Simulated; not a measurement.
Set up this calculation, as the native input.

* Task: band structure
* Functional: PBEsol
* Potentials or basis: built-in PAW
* Cutoff: 420 eV (not typed: the program's choice for these potentials)
* k mesh: 11 × 11 × 6
* Occupations: fermi-dirac, width 0.05 eV
* Spin: no spin polarisation
* Path: [["G", "M", "K", "G", "A", "L", "H", "A"], ["L", "M"], ["K", "H"]]
* Points for each segment of the path: 14

Crystal: MoRh.

```
CELL_PARAMETERS angstrom
2.79543 0.00000 0.00000
-1.39772 2.42092 0.00000
0.00000 0.00000 4.43737
ATOMIC_POSITIONS crystal
Rh 0.33333 0.66667 0.00000
Mo 0.00000 0.00000 0.50000
```

The cell comes from a database or a generator and needn't be the stable form of this composition.

These files were run (other wordings do the same):

input.yaml

```yaml
crystal:
  lattice:
    - [2.7954327564, 0.0, 0.0]
    - [-1.3977163782, 2.4209157816, 0.0]
    - [0.0, 0.0, 4.437367]
  atoms:
    - { symbol: Rh, position: [0.3333333333, 0.6666666667, 0.0] }
    - { symbol: Mo, position: [0.0, 0.0, 0.5] }
hamiltonian:
  xc: pbesol
  pseudopotentials: { kind: paw }
kpoints:
  mp_grid: { grid: [11, 11, 6] }
  band_path:
    path:
      - [[0.0, 0.0, 0.0], [0.5, 0.0, 0.0], [0.3333333333, 0.3333333333, 0.0], [0.0, 0.0, 0.0], [0.0, 0.0, 0.5], [0.5, 0.0, 0.5], [0.3333333333, 0.3333333333, 0.5], [0.0, 0.0, 0.5]]
      - [[0.5, 0.0, 0.5], [0.5, 0.0, 0.0]]
      - [[0.3333333333, 0.3333333333, 0.0], [0.3333333333, 0.3333333333, 0.5]]
    npoints: 14
scf:
  occupations: { method: fermi_dirac, width: 0.05 }
  n_extra_bands: 6
output:
  forces: true
  stress: true
  eigenvalues: true
  fatbands: true
```

Potentials or basis: built-in PAW.

The run is started by

```sh
$ dft run input.yaml --threads 2 --pin off --max-ram 5632MiB --backend cpu --events-out ev --progress --plain --runs-dir out
```

Results of the run:

```json
{
  "Pressure": "-12.6 GPa",
  "Band gap on the k mesh": "none (metal or under the smearing width)"
}
```

Caveat: the PAW data sets come from PBE, with cores solved anew for the run's functional, which leaves a small shift of forces and pressure.

Wall time 5.4 s on 2 threads of Arm Neoverse V1, with other jobs on the host, peak memory 0.33 GiB.
